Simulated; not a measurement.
# PPt: single points about a listed cell

Aim: see how energy, forces, stress and gap of PPt answer to further strains and shifts, swapped elements. Nothing is relaxed unless a step says so.

Method: DFT PBE, scalar-relativistic, plane waves, PAW.

## 1. The structure to begin with

The structure is hexagonal, space group P6_3mc (No. 186). The conventional cell has a = 3.743 Å, b = 3.743 Å, c = 6.354 Å, α = 90.00°, β = 90.00°, γ = 120.00°. Around P (site symmetry 3m) lie 4 Pt at 2.32 to 2.34 Å. Around Pt (site symmetry 3m) lie 4 P at 2.32 to 2.34 Å.

Structure file:

```
CELL_PARAMETERS angstrom
3.74303 0.00000 0.00000
-1.87151 3.24156 0.00000
0.00000 0.00000 6.35374
ATOMIC_POSITIONS crystal
P 0.66667 0.33333 0.50310
P 0.33333 0.66667 0.00310
Pt 0.66667 0.33333 0.87190
Pt 0.33333 0.66667 0.37190
```

The structure comes from the Materials Project (structure only).

## 2. Substitution of an element, cell strained: Pt → W, first probe

The change: W takes all sites of Pt, and lengths are scaled by 1.064 as a first guess of the size; strain xx, yy, zz, yz, xz, xy = -3.8, -3.8, -3.8, +0.0, +0.0, +0.0 %.

The input, input.yaml:

```yaml
crystal:
  lattice:
    - [3.8310386393, 0.0, 0.0]
    - [-1.9155193197, 3.3177767845, 0.0]
    - [0.0, 0.0, 6.5031402064]
  atoms:
    - { symbol: P, position: [0.66666667, 0.33333333, 0.503103] }
    - { symbol: P, position: [0.33333333, 0.66666667, 0.003103] }
    - { symbol: W, position: [0.66666667, 0.33333333, 0.871899] }
    - { symbol: W, position: [0.33333333, 0.66666667, 0.371899] }
basis:
  ecutwfc: 420
kpoints:
  mp_grid: { grid: [6, 6, 4] }
hamiltonian:
  xc: pbe
scf:
  occupations: { method: gaussian, width: 0.1 }
output:
  forces: true
  stress: true
  eigenvalues: true
```

What it wrote, cut to the lines that bear on the results:

```text
[...]
SCF converged after 6 iterations
Free energy (F): -22278.643438 eV
[...]
E sigma→0 (E₀):  -22278.630726 eV
Entropy (-TS):   -0.025423 eV (-6.356 meV/atom)
Fermi energy:    11.284481 eV
[...]
--- Forces (eV/Å), atoms counted from 1 ---
  atom   1  P     -0.00000000     0.00000000     0.94848467
  atom   2  P      0.00000000    -0.00000000     0.94848467
  atom   3  W     -0.00000000     0.00000000    -0.94852276
  atom   4  W      0.00000000    -0.00000000    -0.94852276
[...]
--- Stress (GPa, compression-positive) ---
       -4.068494       0.000000      -0.000000
        0.000000      -4.068494       0.000000
       -0.000000       0.000000      -6.152445
  P = ⅓ Tr σ = -4.7631 GPa (-47.631 kbar)
--- Band table (eV; the first three rows and the last of 21) ---
  k-point 0: bands = ["-62.6990", "-62.6983", "-26.9961", "-26.9864", "-26.9864", "-26.9799", "-26.9799", "-26.9500", "-0.8849", "0.4062", "6.0858", "7.1113", "7.2978", "7.2978", "7.6715", "7.6715", "10.4122", "10.4122", "11.3672", "11.5225", "11.5225", "14.1734", "14.9852"]
[...]
```

It took 1.6 s on 1 thread of an x86-64 CPU, shared host; peak memory 0.38 GiB.

## 3. Substitution of an element, cell strained: Pt → W

Edit input.yaml of step 2 so:

```diff
@@ -13,3 +13,3 @@
 kpoints:
-  mp_grid: { grid: [6, 6, 4] }
+  mp_grid: { grid: [12, 12, 8] }
 hamiltonian:
```

What it wrote, cut to the lines that bear on the results:

```text
Warning: RAYON_NUM_THREADS=1 ignored (pool sized by the plan → 1); use --threads N
[...]
Pseudopotentials: kind: paw
Pseudopotential: P, paw, valence charge 5, recommended cutoff 420 eV (normal), P.paw
Pseudopotential: W, paw, valence charge 14, recommended cutoff 420 eV (normal), W.paw
Functional definition: PBE
[...]
Crystal: 4 atoms, lattice volume = 82.658 Å³
Basis set: ecut = 420 eV, 1629 PW (Γ), exchange–correlation on 54×54×90 points (8 copies of the dense FFT grid, shifted against one another)
Bands: 23, of which v1, the nominal top of the filled ones, is band 19 counted from 1 (18 counted from 0)
Symmetry: 12 space group operations
Space group: P63mc (ITA 186), of the structure as read, at distance tolerance 4.4e-5 Å
k-points: 95 of 1152 (time reversal used)
[...]
SCF iter   1: F=—  HF=-22278.677030 eV  |F-HF|=—  |Δ(HF+E_count)|=         —  Δρ=4.68e-3  dr2=2.00e-2  ethr=1.77e-3  ⟨swp⟩=6.4  Hψ=11117  notcnv=0
[...]
SCF iter   6: F=-22278.670912 eV  HF=-22278.670912 eV  |F-HF|=5.37e-8  |Δ(HF+E_count)|=   1.44e-6  Δρ=6.87e-6  dr2=4.30e-8  ethr=2.63e-10  ⟨swp⟩=8.6  Hψ=11070  notcnv=0
[...]
SCF converged after 6 iterations
Free energy (F): -22278.670912 eV
[...]
E sigma→0 (E₀):  -22278.657205 eV
Entropy (-TS):   -0.027415 eV (-6.854 meV/atom)
Fermi energy:    11.258121 eV
[...]
--- Forces (eV/Å), atoms counted from 1 ---
  atom   1  P     -0.00000000     0.00000000     0.89384172
  atom   2  P      0.00000000    -0.00000000     0.89384172
  atom   3  W     -0.00000000     0.00000000    -0.89386215
  atom   4  W      0.00000000    -0.00000000    -0.89386215
[...]
--- Stress (GPa, compression-positive) ---
       -3.985230       0.000000       0.000000
        0.000000      -3.985230       0.000000
       -0.000000       0.000000      -6.227302
  P = ⅓ Tr σ = -4.7326 GPa (-47.326 kbar)
--- Band table (eV; the first three rows and the last of 95) ---
[... band rows left out ...]
[...]
```

Wall time 6.5 s (1 thread of an x86-64 CPU, shared host); peak memory 0.46 GiB.

## 4. A distortion of lower symmetry

Against the listed cell: strain xx, yy, zz, yz, xz, xy = +5.2, +5.2, +3.7, +0.0, +0.0, +0.0 %; atoms moved by 0.25 Å root mean square, at most 0.36 Å.

The input, input.yaml:

```yaml
crystal:
  lattice:
    - [3.9380396061, 0.0, 0.0]
    - [-1.9690198031, 3.41044234, 0.0]
    - [0.0, 0.0, 6.5894668653]
  atoms:
    - { symbol: P, position: [0.66666667, 0.33333333, 0.4469886706] }
    - { symbol: P, position: [0.33333333, 0.66666667, 0.0170342349] }
    - { symbol: Pt, position: [0.66666667, 0.33333333, 0.9242963429] }
    - { symbol: Pt, position: [0.33333333, 0.66666667, 0.3616847516] }
basis:
  ecutwfc: 420
kpoints:
  mp_grid: { grid: [12, 12, 6] }
hamiltonian:
  xc: pbe
scf:
  occupations: { method: gaussian, width: 0.1 }
output:
  forces: true
  stress: true
  eigenvalues: true
  populations: true
```

What it wrote, cut to the lines that bear on the results:

```text
Warning: RAYON_NUM_THREADS=1 ignored (pool sized by the plan → 1); use --threads N
[...]
[... 2 set-up lines as earlier in the session ...]
Pseudopotential: Pt, paw, valence charge 18, recommended cutoff 420 eV (normal), Pt.paw
[... 1 set-up line as earlier in the session ...]
[...]
Crystal: 4 atoms, lattice volume = 88.500 Å³
Basis set: ecut = 420 eV, 1763 PW (Γ), exchange–correlation on 54×54×90 points (8 copies of the dense FFT grid, shifted against one another)
Bands: 28, of which v1, the nominal top of the filled ones, is band 23 counted from 1 (22 counted from 0)
Symmetry: 6 space group operations
Space group: P3m1 (ITA 156), of the structure as read, at distance tolerance 4.5e-5 Å
k-points: 100 of 864 (time reversal used)
[...]
SCF converged after 7 iterations
Free energy (F): -26557.896208 eV
[...]
E sigma→0 (E₀):  -26557.890694 eV
Entropy (-TS):   -0.011028 eV (-2.757 meV/atom)
Fermi energy:    9.932242 eV
[...]
--- Forces (eV/Å), atoms counted from 1 ---
  atom   1  P      0.00000000     0.00000000     0.62730382
  atom   2  P     -0.00000000    -0.00000000    -0.77644330
  atom   3  Pt    -0.00000000    -0.00000000    -0.31247142
  atom   4  Pt     0.00000000    -0.00000000     0.46163601
[...]
--- Stress (GPa, compression-positive) ---
       -7.080412       0.000000      -0.000000
        0.000000      -7.080412       0.000000
       -0.000000       0.000000      -3.364977
  P = ⅓ Tr σ = -5.8419 GPa (-58.419 kbar)
--- Band table (eV; the first three rows and the last of 100) ---
[... band rows left out ...]
[...]
--- Löwdin populations: 4 sites ---
  site symbol       q [e]
     0      P      5.2200
     1      P      5.0560
     2     Pt     17.7270
     3     Pt     17.5465
  spilling = 0.009795 (of n_electrons = 46.000000)
```

Wall time 11 s (1 thread of an x86-64 CPU, shared host); peak memory 0.49 GiB.

By site:

```tsv
atom	Löwdin electrons
P1	5.22
P2	5.06
Pt3	17.73
Pt4	17.55
```

The Löwdin counts miss 0.45 of the 46 electrons, which the atomic orbitals do not span, so they are no charges.

## 5. All points side by side

```
step                                               case  energy (meV/atom)  pressure (GPa)  largest force (eV/Å)  gap on the mesh (eV)
   3  substitution of an element, cell strained: Pt → W                n/a            -4.7                  0.89                  0.00
   4                     a distortion of lower symmetry               +0.0            -5.8                  0.78                  0.00
```

Energies are counted from step 4, with the smearing taken to zero. Other atoms or functionals have another zero of energy (n/a). A gap of 0.00 means none on the mesh at this level.

In words: Spin-orbit coupling is left out for Pt, W.
